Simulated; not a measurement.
**CsN3F6: one candidate of a structure search**

The task: take a trial cell of CsN3F6 to zero force and stress.

Method: DFT PBE, scalar-relativistic, plane waves, PAW.

## 1. Starting point

Symmetry: Fm-3m, No. 225, cubic system. The conventional cell has a = 8.881 Å, b = 8.881 Å, c = 8.881 Å, α = 90.00°, β = 90.00°, γ = 90.00°. Cs (site symmetry m-3m) is surrounded by 6 F at 2.09 Å. N (site symmetry -43m) has 12 F at 3.14 Å as nearest neighbours. N (site symmetry m-3m) is surrounded by 6 F at 2.35 Å. Around F (site symmetry 4mm) lie 1 Cs at 2.09 Å.

Coordinates:

```
Cs N F
1.0
     0.00000    4.44074    4.44074
     4.44074    0.00000    4.44074
     4.44074    4.44074    0.00000
Cs N F
1 3 6
Direct
  0.00000 0.00000 0.00000
  0.75000 0.75000 0.75000
  0.25000 0.25000 0.25000
  0.50000 0.50000 0.50000
  0.76441 0.23559 0.23559
  0.23559 0.23559 0.76441
  0.23559 0.76441 0.76441
  0.23559 0.76441 0.23559
  0.76441 0.23559 0.76441
  0.76441 0.76441 0.23559
```

The cell is invented: species swapped into a database cell of K3SbCl6 (Fm-3m, No. 225), with N on the K sites, Cs on the Sb sites and F on the Cl sites. Its size is a rough estimate.

## 2. Probe: one point on a coarse mesh

Input file input.yaml:

```yaml
crystal:
  lattice:
    - [0.0, 4.44073742, 4.44073742]
    - [4.44073742, 0.0, 4.44073742]
    - [4.44073742, 4.44073742, 0.0]
  atoms:
    - { symbol: Cs, position: [0.0, 0.0, 0.0] }
    - { symbol: "N", position: [0.75, 0.75, 0.75] }
    - { symbol: "N", position: [0.25, 0.25, 0.25] }
    - { symbol: "N", position: [0.5, 0.5, 0.5] }
    - { symbol: F, position: [0.764414, 0.235586, 0.235586] }
    - { symbol: F, position: [0.235586, 0.235586, 0.764414] }
    - { symbol: F, position: [0.235586, 0.764414, 0.764414] }
    - { symbol: F, position: [0.235586, 0.764414, 0.235586] }
    - { symbol: F, position: [0.764414, 0.235586, 0.764414] }
    - { symbol: F, position: [0.764414, 0.764414, 0.235586] }
basis:
  ecutwfc: 420
kpoints:
  mp_grid: { grid: [4, 4, 4] }
hamiltonian:
  xc: pbe
scf:
  occupations: { method: gaussian, width: 0.1 }
  lower_state_search: "off"
output:
  forces: true
  stress: true
  eigenvalues: true
```

On the command line:

```console
$ dft run input.yaml --threads 1 --pin off --max-ram 2048MiB --backend cpu --events-out ev --progress --plain --runs-dir out
```

Log (excerpt; [...] marks lines left out):

```text
Warning: RAYON_NUM_THREADS=1 ignored (pool sized by the plan → 1); use --threads N
[...]
Pseudopotentials: kind: paw
Pseudopotential: Cs, paw, valence charge 9, recommended cutoff 420 eV (normal), Cs.paw
Pseudopotential: N, paw, valence charge 5, recommended cutoff 420 eV (normal), N.paw
Pseudopotential: F, paw, valence charge 7, recommended cutoff 420 eV (normal), F.paw
Functional definition: PBE
[...]
Crystal: 10 atoms, lattice volume = 175.144 Å³
Basis set: ecut = 420 eV, 3479 PW (Γ), exchange–correlation on 90×90×90 points (8 copies of the dense FFT grid, shifted against one another)
Bands: 43, of which v1, the nominal top of the filled ones, is band 33 counted from 1 (32 counted from 0)
Symmetry: 48 space group operations
[...]
Entropy (-TS):   -0.242470 eV (-24.247 meV/atom)
Fermi energy:    -0.113457 eV
[...]
--- Forces (eV/Å), atoms counted from 1 ---
  atom   1  Cs    -0.00000000    -0.00000000    -0.00000000
  atom   2  N      0.00000000    -0.00000000    -0.00000000
  atom   3  N      0.00000000    -0.00000000     0.00000000
  atom   4  N      0.00000000    -0.00000000    -0.00000000
  atom   5  F      1.96226847     0.00000000    -0.00000000
  atom   6  F     -0.00000000    -0.00000000     1.96226847
  atom   7  F     -1.96226847    -0.00000000    -0.00000000
  atom   8  F     -0.00000000     1.96226847     0.00000000
[...]
--- Stress (GPa, compression-positive) ---
        1.038405       0.000000       0.000000
       -0.000000       1.038405      -0.000000
        0.000000       0.000000       1.038405
  P = ⅓ Tr σ = 1.0384 GPa (10.384 kbar)
--- Band table (eV; the first three rows and the last of 8) ---
[...]
```

Wall time 6 s (1 thread of Arm Neoverse V1, shared host); peak memory 0.42 GiB.

Read-out: pressure 1.0 GPa, largest force 1.96 eV/Å, gap on this mesh none (metal). A guess like this is first relaxed loosely on the coarse mesh.

## 3. Spin check on a coarse mesh

Input file input.yaml:

```yaml
crystal:
  lattice:
    - [0.0, 4.44073742, 4.44073742]
    - [4.44073742, 0.0, 4.44073742]
    - [4.44073742, 4.44073742, 0.0]
  atoms:
    - { symbol: Cs, position: [0.0, 0.0, 0.0] }
    - { symbol: "N", position: [0.75, 0.75, 0.75], spin: 1.0 }
    - { symbol: "N", position: [0.25, 0.25, 0.25], spin: 1.0 }
    - { symbol: "N", position: [0.5, 0.5, 0.5], spin: 1.0 }
    - { symbol: F, position: [0.764414, 0.235586, 0.235586], spin: 1.0 }
    - { symbol: F, position: [0.235586, 0.235586, 0.764414], spin: 1.0 }
    - { symbol: F, position: [0.235586, 0.764414, 0.764414], spin: 1.0 }
    - { symbol: F, position: [0.235586, 0.764414, 0.235586], spin: 1.0 }
    - { symbol: F, position: [0.764414, 0.235586, 0.764414], spin: 1.0 }
    - { symbol: F, position: [0.764414, 0.764414, 0.235586], spin: 1.0 }
basis:
  ecutwfc: 420
kpoints:
  mp_grid: { grid: [4, 4, 4] }
hamiltonian:
  xc: pbe
scf:
  occupations: { method: gaussian, width: 0.1 }
  lower_state_search: "off"
output:
  forces: true
  stress: true
  eigenvalues: true
  populations: true
magnetization:
  spin_polarized: true
```

On the command line:

```console
$ dft run input.yaml --threads 1 --pin off --max-ram 2048MiB --backend cpu --events-out ev --progress --plain --runs-dir out
```

Log:

```text
[... 56 lines left out ...]
SCF 1 converged in 23 iterations: F = -11644.279522 eV  dr2 = 8.19e-9
SCF converged after 23 iterations
Magnetization: 7.9669 μB (36.9834 up, 29.0166 down)
Absolute magnetization: 8.4456 μB (∫|ρ↑−ρ↓|, with the PAW one-centre terms)
Spin contamination: 0.4325 ħ² per cell (⟨S²⟩ above its minimum at these occupations)
Per-site moments (μB) at R_I (Å): [(-0.05281149502392042, 0.863094841808199), (2.7680849195721393, 1.2963571626796537), (2.7680849195721384, 1.2963571626796537), (1.9471467829137739, 0.968709343941801), (-0.008874206644434432, 0.863094841808199), (-0.008874206644433884, 0.863094841808199), (-0.00887420664443455, 0.863094841808199), (-0.00887420664443417, 0.863094841808199), (-0.008874206644434302, 0.863094841808199), (-0.00887420664443406, 0.863094841808199)]
Free energy (F): -11644.279522 eV
Harris-Foulkes:  -11644.279522 eV  (|F-HF|=3.03e-9)
Internal energy: -11644.249125 eV  (E = F + TS)
E sigma→0 (E₀):  -11644.264323 eV
Entropy (-TS):   -0.030397 eV (-3.040 meV/atom)
Fermi energy:    -0.369313 eV
--- Per-component energies (eV) ---
  E_band       = -533.444349
  E_kinetic    = 1722.519286
  E_local      = -5189.448262  (includes V_loc(G=0)·N_el)
  E_nonlocal   = 620.433860
  E_hartree    = 1862.828540
  E_xc         = -815.764678
  E_vxc        = -945.881651  (∫ρ·V_xc dr)
  E_paw        = -6644.610115  (= ΣΔE_a)
  E_vpaw       = -466.735930  (= ΣTr[D̂ρ^β])
  E_aug_tail   = 0.012143  (compensation charges beyond the density's cutoff)
  E_ewald      = -3200.219897
  E_smearing   = -0.030397  (= −TS)
  E_closure    = -0.000000  (closes the sum)
  Σ components = -11644.279522   (vs F -11644.279522, Δ=0.00e0)
--- Forces (eV/Å), atoms counted from 1 ---
  atom   1  Cs    -0.00000000     0.00000000     0.00000000
  atom   2  N      0.00000000    -0.00000000    -0.00000000
  atom   3  N      0.00000000     0.00000000    -0.00000000
  atom   4  N      0.00000000    -0.00000000     0.00000000
  atom   5  F      0.46809639    -0.00000000    -0.00000000
  atom   6  F      0.00000000    -0.00000000     0.46809639
  atom   7  F     -0.46809639     0.00000000    -0.00000000
  atom   8  F      0.00000000     0.46809639    -0.00000000
  atom   9  F     -0.00000000    -0.46809639     0.00000000
  atom  10  F      0.00000000     0.00000000    -0.46809639
  max |Σ_I F_I| component: 1.66e-16 eV/Å
--- Stress (GPa, compression-positive) ---
        1.313400      -0.000000      -0.000000
       -0.000000       1.313400      -0.000000
       -0.000000       0.000000       1.313400
  P = ⅓ Tr σ = 1.3134 GPa (13.134 kbar)
--- Band table (eV; the first three rows and the last of 16) ---
  k-point 0 ↑: bands = ["-24.2383", "-22.4285", "-22.4285", "-22.4285", "-22.1244", "-22.1244", "-18.7987", "-13.2670", "-12.3274", "-12.3021", "-8.6983", "-8.6983", "-8.6983", "-4.3041", "-4.3041", "-3.9975", "-3.9975", "-3.9975", "-3.2012", "-3.2012", "-3.2012", "-3.0064", "-3.0064", "-3.0064", "-2.6161", "-2.6161", "-2.6161", "-2.5346", "-2.0682", "-2.0682", "-2.0682", "-0.5338", "-0.5338", "-0.5338", "-0.5183", "-0.5183", "-0.5183", "0.7175", "0.7175", "0.7175", "7.9191", "10.1763", "10.1763", "10.1763", "11.8539", "11.8539", "12.2321", "13.0993"]
  k-point 1 ↑: bands = ["-24.2270", "-22.4565", "-22.4195", "-22.4195", "-22.1346", "-22.1346", "-18.7614", "-13.3260", "-12.3300", "-12.3115", "-8.6405", "-8.6405", "-8.5867", "-4.6035", "-4.6035", "-3.9297", "-3.9047", "-3.9047", "-3.2311", "-3.2303", "-3.2303", "-3.0955", "-3.0423", "-3.0423", "-2.9720", "-2.7213", "-2.7213", "-2.6528", "-1.4948", "-1.4948", "-1.2550", "-0.6484", "-0.6224", "-0.5527", "-0.5527", "-0.5433", "-0.5433", "0.4625", "0.4625", "0.4827", "8.4356", "10.1358", "10.2151", "10.2151", "11.5155", "11.9739", "11.9739", "12.6532"]
  k-point 2 ↑: bands = ["-24.2155", "-22.4845", "-22.4099", "-22.4099", "-22.1455", "-22.1455", "-18.7241", "-13.3842", "-12.3266", "-12.3266", "-8.5791", "-8.5791", "-8.4731", "-4.8585", "-4.8585", "-3.9104", "-3.7623", "-3.7623", "-3.3479", "-3.3479", "-3.2994", "-3.2660", "-3.0274", "-3.0274", "-2.9270", "-2.7840", "-2.7840", "-2.7005", "-0.8456", "-0.8456", "-0.7753", "-0.7704", "-0.5752", "-0.5752", "-0.5686", "-0.5686", "-0.4532", "0.0121", "0.0317", "0.0317", "9.4515", "9.9175", "10.2532", "10.2532", "10.4161", "12.2681", "12.2681", "12.2925"]
  k-point 7 ↓: bands = ["-24.2562", "-22.4611", "-22.4564", "-22.4564", "-22.1898", "-22.1613", "-18.7646", "-9.9743", "-8.7089", "-8.7089", "-8.4661", "-7.8369", "-7.8369", "-4.6259", "-4.2149", "-3.6655", "-3.6655", "-3.5459", "-3.3383", "-3.3383", "-3.1768", "-3.1363", "-3.0569", "-3.0569", "-2.8406", "-2.7683", "-2.7038", "-2.7038", "-0.4019", "-0.4019", "-0.0685", "2.3701", "2.6381", "2.6381", "3.2434", "3.2444", "3.4713", "3.4713", "3.5438", "3.5672", "10.1267", "10.1267", "10.3607", "11.4048", "11.4048", "11.5141", "11.8464", "13.3123"]
--- Löwdin populations: 10 sites ---
  site symbol       q [e]    m [muB]
     0     Cs      6.5673    -0.1049
     1      N      4.9751     2.9544
     2      N      4.9751     2.9544
     3      N      4.7756     2.2441
     4      F      7.3870    -0.0154
     5      F      7.3870    -0.0154
     6      F      7.3870    -0.0154
     7      F      7.3870    -0.0154
     8      F      7.3870    -0.0154
     9      F      7.3870    -0.0154
  spilling = 0.005828 (of n_electrons = 66.000000)
```

Run time: 16 s. Hardware: 1 thread of Arm Neoverse V1, shared host; peak memory 0.48 GiB.

By site:

```tsv
atom	moment in the atom's sphere (μB)	Löwdin electrons
Cs1	-0.05	6.57
N2	2.77	4.98
N3	2.77	4.98
N4	1.95	4.78
F5	-0.01	7.39
F6	-0.01	7.39
F7	-0.01	7.39
F8	-0.01	7.39
F9	-0.01	7.39
F10	-0.01	7.39
```

The Löwdin counts miss 0.38 of the 66 electrons, which the atomic orbitals do not span, so they are no charges.

The same cell is solved with trial moments on F and N. The largest site moment that stays is 2.77 μB and the cell's total 7.97 μB. The workflow keeps spin only above 0.25 μB on a site, so spin is kept from here on.

[end of part 1 of 3]
